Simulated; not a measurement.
# Cd2Se3: a closer look at a trial structure

Aim: for this structure of Cd2Se3, see whether it has a gap, which orbitals make up the states near it and how charge is shared.

Computed with an electronic-structure code (DFT PBE, scalar-relativistic, plane waves, PAW, unless a step's input says otherwise).

1 further run of the same task is left out (set aside as unsound or not needed).

### Step 1. Starting point

It takes space group Pm-3m (No. 221, cubic). Conventional cell: a = 5.233 Å, b = 5.233 Å, c = 5.233 Å, α = 90.00°, β = 90.00°, γ = 90.00°. Cd (site symmetry m-3m) is surrounded by 12 Se at 3.70 Å. Cd (site symmetry m-3m) is surrounded by 6 Se at 2.62 Å. Around Se (site symmetry 4/mmm) lie 6 Cd at 2.62 to 3.70 Å.

As a file:

```cif
data_structure
_symmetry_space_group_name_H-M 'Pm-3m'
_symmetry_Int_Tables_number 221
_cell_length_a 5.2334
_cell_length_b 5.2334
_cell_length_c 5.2334
_cell_angle_alpha 90.000
_cell_angle_beta 90.000
_cell_angle_gamma 90.000
_cell_volume 143.34
loop_
_atom_site_label
_atom_site_type_symbol
_atom_site_symmetry_multiplicity
_atom_site_Wyckoff_symbol
_atom_site_fract_x
_atom_site_fract_y
_atom_site_fract_z
_atom_site_occupancy
Cd1 Cd 1 b 0.50000 0.50000 0.50000 1
Cd2 Cd 1 a 0.00000 0.00000 0.00000 1
Se1 Se 3 d 0.50000 0.00000 0.00000 1
```

The cell was relaxed beforehand at this level, from a database cell with other species swapped in; it is a trial structure. At a tolerance of 0.05 Å it has space group Pm-3m (No. 221); it has 28.67 Å³/atom, an uncorrected energy of +0.44 eV/atom over the elements.

### Step 2. Static run: bands, density of states and charges

Input file input.yaml:

```yaml
crystal:
  lattice:
    - [5.2334453467, 0.0, 0.0]
    - [0.0, 5.2334453467, 0.0]
    - [0.0, 0.0, 5.2334453467]
  atoms:
    - { symbol: Cd, position: [0.5, 0.5, 0.5] }
    - { symbol: Cd, position: [0.0, 0.0, 0.0] }
    - { symbol: Se, position: [0.5, 0.0, 0.0] }
    - { symbol: Se, position: [0.0, 0.5, 0.0] }
    - { symbol: Se, position: [0.0, 0.0, 0.5] }
basis:
  ecutwfc: 420
kpoints:
  mp_grid: { grid: [8, 8, 8] }
  band_path:
    path:
      - [[0.0, 0.0, 0.0], [0.0, 0.5, 0.0], [0.5, 0.5, 0.0], [0.0, 0.0, 0.0], [0.5, 0.5, 0.5], [0.0, 0.5, 0.0]]
      - [[0.5, 0.5, 0.5], [0.5, 0.5, 0.0]]
    npoints: 14
hamiltonian:
  xc: pbe
scf:
  occupations: { method: gaussian, width: 0.1 }
  n_extra_bands: 12
output:
  forces: true
  stress: true
  eigenvalues: true
  populations: true
  dos: { projected: true, de: 0.02, nscf_kmesh: { grid: [10, 10, 10] } }
  bader: true
  write_density: true
  write_potential: true
  elf: true
  volumetric_format: npy
```

Command:

```
> dft run input.yaml --threads 1 --pin off --max-ram 2560MiB --backend cpu --events-out ev --progress --plain --runs-dir out
```

The log of the run:

```text
Warning: RAYON_NUM_THREADS=1 ignored (pool sized by the plan → 1); use --threads N
scf.n_extra_bands = 12 over 44 filled bands (N_el = 88.0): the run solves 56 bands
Engine: dft, x86_64-unknown-linux-gnu
Pseudopotentials: kind: paw
Pseudopotential: Cd, paw, valence charge 20, recommended cutoff 420 eV (normal), Cd.paw
Pseudopotential: Se, paw, valence charge 16, recommended cutoff 420 eV (normal), Se.paw
Functional definition: PBE
  parameter kappa = 0.804
  parameter beta = 0.06672455060314922
  exchange = pbe_x(kappa = kappa, mu = beta*pi^2/3)
  correlation = pbe_c(beta = beta)
Crystal: 5 atoms, lattice volume = 143.339 Å³
Basis set: ecut = 420 eV, 2801 PW (Γ), exchange–correlation on 72×72×72 points (8 copies of the dense FFT grid, shifted against one another)
Bands: 56, of which v1, the nominal top of the filled ones, is band 44 counted from 1 (43 counted from 0)
Symmetry: 48 space group operations
Space group: Pm-3m (ITA 221), of the structure as read, at distance tolerance 5.2e-5 Å
k-points: 35 of 512
Non-local potential: Cd, projectors of the file, l = 0: 3, l = 1: 2, l = 2: 2, l = 3: 1
Non-local potential: Se, projectors of the file, l = 0: 2, l = 1: 2, l = 2: 3, l = 3: 1
PAW form: soft (Blöchl's): semilocal exchange-correlation on the pseudo side does not see the compensation charge
PAW one-centre angular grid: Cd, 590 points (default); XC on 64 Gauss nodes
PAW one-centre angular grid: Se, 590 points (default); XC on 64 Gauss nodes
Initial density: superposition of atomic densities (neutral atoms: chi_scale 0, normalization atom), corrected by the library's trained network
Initial wavefunctions: pseudopotential atomic-orbital guess
Functional: x = pbe(κ = 0.804, μ = 0.2195149727645171), c = pbe(β = 0.06672455060314922)
SCF iter   1: F=—  HF=-32913.953427 eV  |F-HF|=—  |Δ(HF+E_count)|=         —  Δρ=2.66e-3  dr2=3.37e-2  ethr=1.77e-3  ⟨swp⟩=5.4  Hψ=6852  notcnv=0  defer=121
preconditioner: auto → LDOS  [metal: Δε(μ)=0.027 eV  Ē_g=12.120 eV  σ=0.100 eV  W_gap=0.15  n_scr=32 (ndim 8)  ℏωp=20.1 eV  f_vac=0.051  D(μ)=6.27/eV (n_scr^D=56)  β→1.0]
SCF iter   2: F=—  HF=-32913.948961 eV  |F-HF|=—  |Δ(HF+E_count)|=   4.47e-3  Δρ=7.40e-4  dr2=2.01e-3  ethr=3.83e-5  ⟨swp⟩=1.1  Hψ=2280  notcnv=0  defer=142
SCF iter   3: F=—  HF=-32913.948815 eV  |F-HF|=—  |Δ(HF+E_count)|=   1.45e-4  Δρ=4.70e-4  dr2=2.42e-4  ethr=2.28e-6  ⟨swp⟩=2.9  Hψ=3539  notcnv=0  defer=142
SCF iter   4: F=—  HF=-32913.948724 eV  |F-HF|=—  |Δ(HF+E_count)|=   9.15e-5  Δρ=1.18e-4  dr2=1.69e-5  ethr=2.75e-7  ⟨swp⟩=2.0  Hψ=3334  notcnv=0  defer=142
SCF iter   5: F=—  HF=-32913.948554 eV  |F-HF|=—  |Δ(HF+E_count)|=   1.70e-4  Δρ=2.33e-5  dr2=5.89e-7  ethr=1.92e-8  ⟨swp⟩=2.0  Hψ=3246  notcnv=0  defer=142
SCF iter   6: F=—  HF=-32913.948555 eV  |F-HF|=—  |Δ(HF+E_count)|=   4.12e-7  Δρ=9.55e-6  dr2=1.22e-7  ethr=1.14e-10  ⟨swp⟩=13.5  Hψ=14244  notcnv=0
SCF iter   7: F=-32913.948555 eV  HF=-32913.948555 eV  |F-HF|=1.64e-9  |Δ(HF+E_count)|=   2.16e-8  Δρ=2.23e-6  dr2=7.52e-9  ethr=1.14e-10  ⟨swp⟩=7.6  Hψ=10193  notcnv=0
SCF 1 converged in 7 iterations: F = -32913.948555 eV  dr2 = 7.52e-9
NSCF: frozen V_eff on 86 k-points
NSCF: frozen V_eff on 56 k-points
SCF converged after 7 iterations
Free energy (F): -32913.948555 eV
Harris-Foulkes:  -32913.948555 eV  (|F-HF|=1.64e-9)
Internal energy: -32913.919023 eV  (E = F + TS)
E sigma→0 (E₀):  -32913.933789 eV
Entropy (-TS):   -0.029531 eV (-5.906 meV/atom)
Fermi energy:    7.047716 eV
--- Per-component energies (eV) ---
  E_band       = -2227.803629
  E_kinetic    = 1359.340826
  E_local      = -15220.103861  (includes V_loc(G=0)·N_el)
  E_nonlocal   = -1718.559463
  E_hartree    = 7254.577441
  E_xc         = -661.159920
  E_vxc        = -731.050035  (∫ρ·V_xc dr)
  E_paw        = -13901.924895  (= ΣΔE_a)
  E_vpaw       = -426.588810  (= ΣTr[D̂ρ^β])
  E_aug_tail   = -0.001661  (compensation charges beyond the density's cutoff)
  E_ewald      = -10026.087491
  E_smearing   = -0.029531  (= −TS)
  E_closure    = -0.000000  (closes the sum)
  Σ components = -32913.948555   (vs F -32913.948555, Δ=0.00e0)
--- Forces (eV/Å), atoms counted from 1 ---
  atom   1  Cd     0.00000000    -0.00000000     0.00000000
  atom   2  Cd     0.00000000    -0.00000000     0.00000000
  atom   3  Se     0.00000000     0.00000000     0.00000000
  atom   4  Se     0.00000000    -0.00000000    -0.00000000
  atom   5  Se    -0.00000000     0.00000000     0.00000000
  max |Σ_I F_I| component: 2.01e-28 eV/Å
--- Stress (GPa, compression-positive) ---
        0.020232       0.000000       0.000000
        0.000000       0.020232       0.000000
        0.000000       0.000000       0.020232
  P = ⅓ Tr σ = 0.0202 GPa (0.202 kbar)
--- Band table (eV; the first three rows and the last of 35) ---
  k-point 0: bands = ["-95.2769", "-95.1652", "-56.3402", "-56.3402", "-56.3402", "-56.2334", "-56.2334", "-56.2334", "-40.0800", "-40.0795", "-40.0795", "-40.0532", "-40.0532", "-40.0532", "-40.0519", "-40.0519", "-40.0519", "-39.9904", "-39.9904", "-39.9904", "-39.9903", "-39.9903", "-39.9897", "-5.9137", "-4.9427", "-4.9427", "-1.1970", "-1.1970", "-1.1970", "-1.0009", "-1.0009", "-0.9830", "-0.9830", "-0.9830", "-0.5484", "-0.5484", "3.3812", "3.3812", "3.3812", "5.6120", "6.4521", "6.4521", "6.4521", "6.7040", "6.7040", "6.7040", "7.9585", "13.1344", "13.1344", "13.2652", "13.2652", "13.2652", "13.9717", "13.9717", "13.9717", "16.7316"]
  k-point 1: bands = ["-95.2769", "-95.1652", "-56.3402", "-56.3402", "-56.3402", "-56.2334", "-56.2334", "-56.2334", "-40.0800", "-40.0795", "-40.0794", "-40.0532", "-40.0531", "-40.0531", "-40.0519", "-40.0519", "-40.0519", "-39.9904", "-39.9904", "-39.9904", "-39.9903", "-39.9903", "-39.9898", "-5.8727", "-4.9413", "-4.9404", "-1.2019", "-1.2019", "-1.1962", "-1.0044", "-1.0013", "-0.9861", "-0.9861", "-0.9838", "-0.7138", "-0.5503", "3.4340", "3.4340", "3.4546", "5.5727", "6.4008", "6.4116", "6.4116", "6.5193", "6.6736", "6.6736", "8.5749", "12.4180", "12.9373", "12.9373", "13.3735", "13.7848", "14.0331", "14.4221", "14.4221", "17.1920"]
  k-point 2: bands = ["-95.2769", "-95.1652", "-56.3402", "-56.3402", "-56.3402", "-56.2334", "-56.2334", "-56.2334", "-40.0799", "-40.0795", "-40.0794", "-40.0532", "-40.0530", "-40.0530", "-40.0521", "-40.0521", "-40.0519", "-39.9904", "-39.9904", "-39.9904", "-39.9903", "-39.9902", "-39.9898", "-5.7665", "-4.9397", "-4.9349", "-1.2138", "-1.2138", "-1.1942", "-1.1342", "-1.0022", "-0.9932", "-0.9932", "-0.9855", "-0.9615", "-0.5549", "3.5724", "3.5724", "3.6285", "5.1446", "6.2335", "6.2335", "6.2838", "6.6748", "6.6748", "6.8757", "9.7176", "11.4865", "12.5133", "12.5133", "14.0315", "14.2104", "14.4590", "15.2136", "15.2136", "16.8426"]
  k-point 34: bands = ["-95.2769", "-95.1652", "-56.3402", "-56.3402", "-56.3402", "-56.2334", "-56.2334", "-56.2334", "-40.0793", "-40.0793", "-40.0793", "-40.0526", "-40.0526", "-40.0526", "-40.0524", "-40.0524", "-40.0524", "-39.9906", "-39.9904", "-39.9904", "-39.9901", "-39.9901", "-39.9901", "-4.8885", "-4.8885", "-4.8885", "-1.7698", "-1.7698", "-1.2774", "-1.2774", "-1.2774", "-0.9764", "-0.9764", "-0.9699", "-0.9699", "-0.9699", "0.7474", "4.4270", "4.4270", "4.4270", "5.7230", "7.5976", "7.5976", "7.5976", "7.8620", "7.8620", "12.1571", "12.1571", "12.1571", "13.2936", "13.2936", "13.2936", "16.0820", "16.1042", "16.1042", "16.1042"]
--- Löwdin populations: 5 sites ---
  site symbol       q [e]
     0     Cd     19.0940
     1     Cd     18.6545
     2     Se     16.6319
     3     Se     16.6319
     4     Se     16.6319
  spilling = 0.004042 (of n_electrons = 88.000000)
--- Bader charges: 5 sites ---
  site symbol  charge [e]  shift [e]
     0     Cd      0.7107     0.0000
     1     Cd      0.7196     0.0034
     2     Se     -0.4768     0.0011
     3     Se     -0.4768     0.0011
     4     Se     -0.4768     0.0011
  estimated error of the sums over rays = 5.9e-4 e
```

It took 70 s on 1 thread of Intel Xeon Platinum 8488C (Sapphire Rapids), shared host; peak memory 0.72 GiB.

Site by site:

```csv
atom,Löwdin electrons,Bader charge (e),Bader volume (Å³)
Cd1,19.09,+0.71,29.7
Cd2,18.65,+0.72,16.0
Se3,16.63,-0.48,32.5
Se4,16.63,-0.48,32.5
Se5,16.63,-0.48,32.5
```

The Löwdin counts miss 0.36 of the 88 electrons, which the atomic orbitals do not span, so they are no charges.

bands.tsv at the labelled points (eV, zero at the Fermi level; the bands nearest the Fermi level):

| point | band 41 | band 42 | band 43 | band 44 | band 45 | band 46 | band 47 | band 48 |
| --- | --- | --- | --- | --- | --- | --- | --- | --- |
| Γ | -0.60 | -0.60 | -0.60 | -0.34 | -0.34 | -0.34 | 0.91 | 6.09 |
| X | -1.15 | -1.15 | -0.92 | -0.31 | -0.31 | 0.90 | 3.08 | 4.80 |
| M | -1.61 | -0.92 | -0.92 | 0.55 | 0.60 | 0.78 | 3.84 | 4.93 |
| Γ | -0.60 | -0.60 | -0.60 | -0.34 | -0.34 | -0.34 | 0.91 | 6.09 |
| R | -1.32 | 0.55 | 0.55 | 0.55 | 0.81 | 0.81 | 5.11 | 5.11 |
| X | -1.15 | -1.15 | -0.92 | -0.31 | -0.31 | 0.90 | 3.08 | 4.80 |
| R | -1.32 | 0.55 | 0.55 | 0.55 | 0.81 | 0.81 | 5.11 | 5.11 |
| M | -1.61 | -0.92 | -0.92 | 0.55 | 0.60 | 0.78 | 3.84 | 4.93 |

States per cell in windows of 1 eV, from dos.tsv and pdos.tsv (zero at the Fermi level):

| from | to | total | Cd 5s | Cd 4d | Se 4p |
| --- | --- | --- | --- | --- | --- |
| -8 | -7 | 5.91 | 0.00 | 5.72 | 0.04 |
| -7 | -6 | 0.03 | 0.01 | 0.00 | 0.02 |
| -6 | -5 | 0.46 | 0.12 | 0.01 | 0.30 |
| -5 | -4 | 1.13 | 0.22 | 0.04 | 0.77 |
| -4 | -3 | 1.86 | 0.32 | 0.03 | 1.45 |
| -3 | -2 | 3.57 | 0.45 | 0.09 | 2.87 |
| -2 | -1 | 2.72 | 0.12 | 0.05 | 2.44 |
| -1 | 0 | 6.15 | 0.26 | 0.07 | 5.66 |
| 0 | 1 | 4.07 | 0.94 | 0.07 | 2.96 |
| 1 | 2 | 0.04 | 0.03 | 0.00 | 0.01 |
| 2 | 3 | 0.19 | 0.10 | 0.00 | 0.05 |
| 3 | 4 | 1.14 | 0.17 | 0.00 | 0.15 |
| 4 | 5 | 2.98 | 0.38 | 0.00 | 0.22 |
| 5 | 6 | 3.73 | 0.18 | 0.00 | 0.17 |

Below -8 eV lie 66 or so more states.

Density in a lattice plane of the grid's cell (edges 5.23 and 5.23 Å, at 0.000 of the third edge), which holds Cd and Se.

Ten even steps from ' ' (0.02 e/Å³) to '@' (41.53 e/Å³):
```
==--::              ..--++--..              ::--
::..                  ......                  ..
                                                
                                                
                                                
                                                
                                                
....                                          ..
++--..                                      ..--
@@**::                                      ::**
++--..                                      ..--
....                                          ..
                                                
                                                
                                                
                                                
                                                
::..                  ......                  ..
==--::              ..--++--..              ::--
**++::..            ::**@@**::            ..::++
```
Columns run along the first of these edges and rows up along the second, over one cell in 24 and 20 even steps from the bottom left corner. Atoms in the plane (fractional): Cd at (0.00, 0.00), Se at (0.50, 0.00), Se at (0.00, 0.50).

ELF in the same plane.

Ten even steps from ' ' (0.02) to '@' (0.92):
```
%%##**==::..--**%%%%**==--==**%%%%**--..::==**##
**++==--::..--**##%%%%##**##%%%%##**--..::--==++
------::....::==##%%%%%%%%%%%%%%##==::....::----
::::..........--++##%%%%%%%%%%##++--..........::
--------::......::==**######**==::......::------
####****==--..    ..--======--..    ..--==****##
%%%%%%####++--..    ..........    ..--++####%%%%
****##%%%%##++--..              ..--++##%%%%##**
::--**%%%%%%##==::              ::==##%%%%%%**--
..::++%%%%%%##++::              ::++##%%%%%%++::
::--**%%%%%%##==::              ::==##%%%%%%**--
****##%%%%##++--..              ..--++##%%%%##**
%%%%%%####++--..    ..........    ..--++####%%%%
####****==--..    ..--======--..    ..--==****##
--------::......::==**######**==::......::------
::::..........--++##%%%%%%%%%%##++--..........::
------::....::==##%%%%%%%%%%%%%%##==::....::----
**++==--::..--**##%%%%##**##%%%%##**--..::--==++
%%##**==::..--**%%%%**==--==**%%%%**--..::==**##
@@@@**==--::--**%%##++::..::++##%%**--::--==**@@
```
Columns run along the first of these edges and rows up along the second, over one cell in 24 and 20 even steps from the bottom left corner. Atoms in the plane (fractional): Cd at (0.00, 0.00), Se at (0.50, 0.00), Se at (0.00, 0.50).

Both are smooth fields of the valence electrons: close to the nuclei they are not physical.

Outside the cores ELF peaks at 0.81 in the shell around Se, 0.9 Å from Se.

### Step 3. A run with other settings

Input file input.yaml:

```yaml
crystal:
  lattice:
    - [5.2334453467, 0.0, 0.0]
    - [0.0, 5.2334453467, 0.0]
    - [0.0, 0.0, 5.2334453467]
  atoms:
    - { symbol: Cd, position: [0.5, 0.5, 0.5] }
    - { symbol: Cd, position: [0.0, 0.0, 0.0] }
    - { symbol: Se, position: [0.5, 0.0, 0.0] }
    - { symbol: Se, position: [0.0, 0.5, 0.0] }
    - { symbol: Se, position: [0.0, 0.0, 0.5] }
basis:
  ecutwfc: 420
kpoints:
  mp_grid: { grid: [1, 1, 1] }
hamiltonian:
  xc: pbe
scf:
  occupations: { method: gaussian, width: 0.1 }
  max_iter: 60
output:
  forces: true
  eigenvalues: true
  stress: true
```

Command:

```
> dft run input.yaml --threads 1 --pin off --max-ram 2560MiB --backend cpu --events-out ev --progress --plain --runs-dir out
```

The log of the run, shortened:

```text
Warning: RAYON_NUM_THREADS=1 ignored (pool sized by the plan → 1); use --threads N
[...]
[... 4 set-up lines as earlier in the session ...]
[...]
Crystal: 5 atoms, lattice volume = 143.339 Å³
Basis set: ecut = 420 eV, 2801 PW (Γ), exchange–correlation on 72×72×72 points (8 copies of the dense FFT grid, shifted against one another)
Bands: 53, of which v1, the nominal top of the filled ones, is band 44 counted from 1 (43 counted from 0)
[... 2 set-up lines as earlier in the session ...]
k-points: 1
[...]
SCF iter   1: F=—  HF=-32910.771876 eV  |F-HF|=—  |Δ(HF+E_count)|=         —  Δρ=1.07e-2  dr2=6.05e-1  ethr=1.77e-3  ⟨swp⟩=5.0  Hψ=175  notcnv=0  defer=1
[...]
SCF iter  12: F=-32910.594592 eV  HF=-32910.594592 eV  |F-HF|=7.34e-8  |Δ(HF+E_count)|=   1.14e-6  Δρ=5.83e-6  dr2=3.04e-8  ethr=1.14e-10  ⟨swp⟩=9.0  Hψ=222  notcnv=0
[...]
SCF converged after 12 iterations
Free energy (F): -32910.594592 eV
[...]
E sigma→0 (E₀):  -32910.516043 eV
Entropy (-TS):   -0.157098 eV (-31.420 meV/atom)
Fermi energy:    6.499628 eV
[...]
--- Forces (eV/Å), atoms counted from 1 ---
  atom   1  Cd    -0.00000000    -0.00000000     0.00000000
  atom   2  Cd     0.00000000     0.00000000     0.00000000
  atom   3  Se     0.00000000     0.00000000    -0.00000000
  atom   4  Se    -0.00000000     0.00000000     0.00000000
  atom   5  Se    -0.00000000     0.00000000     0.00000000
[...]
--- Stress (GPa, compression-positive) ---
        1.957716       0.000000       0.000000
        0.000000       1.957716       0.000000
        0.000000       0.000000       1.957716
  P = ⅓ Tr σ = 1.9577 GPa (19.577 kbar)
--- Band table (eV) ---
[...]
```

It took 1 s on 1 thread of Intel Xeon Platinum 8488C (Sapphire Rapids), shared host; peak memory 0.37 GiB.

### Step 4. Checking the result

The run converged and reported no error. That alone doesn't make the input a sound one.

Look at the input: kpoints.mp_grid.grid is [1, 1, 1]. One k-point can't sample the Brillouin zone of so small a cell.

The way back: set kpoints.mp_grid.grid to [8, 8, 8].

| run | ending | energy change | pressure (GPa) | gap (eV) | force (eV/Å) | cycles | time |
| --- | --- | --- | --- | --- | --- | --- | --- |
| step 2 | converged | 0 | 0.0 | 0.00 | 0.00 | 7 | 70 s |
| altered | converged | +670.8 meV/atom | 2.0 | 0.00 | 0.00 | 12 | 1 s |

Changing the k-point mesh moves the energy by +670.8 meV/atom, and the pressure goes from 0.0 to 2.0 GPa. Sampling errors of the energy have no fixed sign.

### Step 5. Outcome

| quantity | value |
| --- | --- |
| gap | none (metal) |
| states at the Fermi level | 5.86 per eV per cell |
| Bader charges | Cd +0.71 to +0.72, Se -0.48 e |

It comes out metallic. Of the projected weight within 0.25 eV of the Fermi level, the largest part is Se 4p (89 %). Bader charges reach 0.7 e, so charge transfer in this metal is moderate. The final runs have no spin polarisation, so no magnetic state was tried and one may lie lower.
